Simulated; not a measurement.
Task: a convergence test of the k-point mesh of CdPd3, space group Pm-3m, with the DFT code, driven from Python. Give the script and its output. Level of theory (first run): PBE, PAW, cutoff 435 eV, 2×2×2 k-points, Fermi-Dirac smearing of 0.05 eV. The script varies mesh: (2, 2, 2), (3, 3, 3), (4, 4, 4), (5, 5, 5), (6, 6, 6), (7, 7, 7).

```cif
data_structure
_symmetry_space_group_name_H-M 'P 1'
_symmetry_Int_Tables_number 1
_cell_length_a 3.9970
_cell_length_b 3.9970
_cell_length_c 3.9970
_cell_angle_alpha 90.000
_cell_angle_beta 90.000
_cell_angle_gamma 90.000
_cell_volume 63.85
loop_
_atom_site_label
_atom_site_type_symbol
_atom_site_fract_x
_atom_site_fract_y
_atom_site_fract_z
_atom_site_occupancy
Cd1 Cd 0.00000 0.00000 0.00000 1
Pd1 Pd 0.00000 0.50000 0.50000 1
Pd2 Pd 0.50000 0.00000 0.50000 1
Pd3 Pd 0.50000 0.50000 0.00000 1
```

Script `kconv.py`:
```python
import dft
from tabulate import tabulate


def main() -> None:
    xtal = (
        dft.Lattice.of((3.99697269, 0.0, 0.0), (0.0, 3.99697269, 0.0), (0.0, 0.0, 3.99697269))
        .atom("Cd", (0.0, 0.0, 0.0))
        .atom("Pd", (0.0, 0.5, 0.5))
        .atom("Pd", (0.5, 0.0, 0.5))
        .atom("Pd", (0.5, 0.5, 0.0))
    )

    model = (
        xtal.calculation()
        .basis(16 * dft.Ha)
        .functional("PBE")
        .occupations(dft.OccupationsMethod.FERMI_DIRAC, width=0.05)
    )

    rows = []
    for value in [(2, 2, 2), (3, 3, 3), (4, 4, 4), (5, 5, 5), (6, 6, 6), (7, 7, 7)]:
        rep = model.kpoints(*value).run(threads=1).report
        rows.append((value, rep["free_energy_ev"] / len(rep["lattice"]["sites"]), rep["n_iterations"], rep["n_kpoints"]))

    print(tabulate(rows, headers=["mesh", "F/atom (eV)", "iterations", "k-points"], floatfmt=".4f", tablefmt="grid"))

    for row in rows[:-1]:
        shift = 1000 * (row[1] - rows[-1][1])
        print(f"{row[0]}: {shift:+.2f} meV/atom" + ("  (within 1 meV)" if abs(shift) < 1 else ""))


if __name__ == "__main__":
    main()
```

`python kconv.py` gives:
```text
+-----------+---------------+--------------+------------+
| mesh      |   F/atom (eV) |   iterations |   k-points |
+===========+===============+==============+============+
| (2, 2, 2) |    -7293.3369 |            7 |          4 |
+-----------+---------------+--------------+------------+
| (3, 3, 3) |    -7293.5839 |            6 |          4 |
+-----------+---------------+--------------+------------+
| (4, 4, 4) |    -7293.5057 |            6 |         10 |
+-----------+---------------+--------------+------------+
| (5, 5, 5) |    -7293.5055 |            7 |         10 |
+-----------+---------------+--------------+------------+
| (6, 6, 6) |    -7293.4919 |            6 |         20 |
+-----------+---------------+--------------+------------+
| (7, 7, 7) |    -7293.5006 |            7 |         20 |
+-----------+---------------+--------------+------------+
(2, 2, 2): +163.69 meV/atom
(3, 3, 3): -83.30 meV/atom
(4, 4, 4): -5.12 meV/atom
(5, 5, 5): -4.92 meV/atom
(6, 6, 6): +8.77 meV/atom
```

Caveats:
- The structure comes from a database of computed cells and needn't be a stable or known phase.
- Shifts are counted from the finest mesh, which is itself no proven limit.
- Cost: of the order of 7 core-seconds.

(Lines on the test bed's own set-up are left out of the output.)
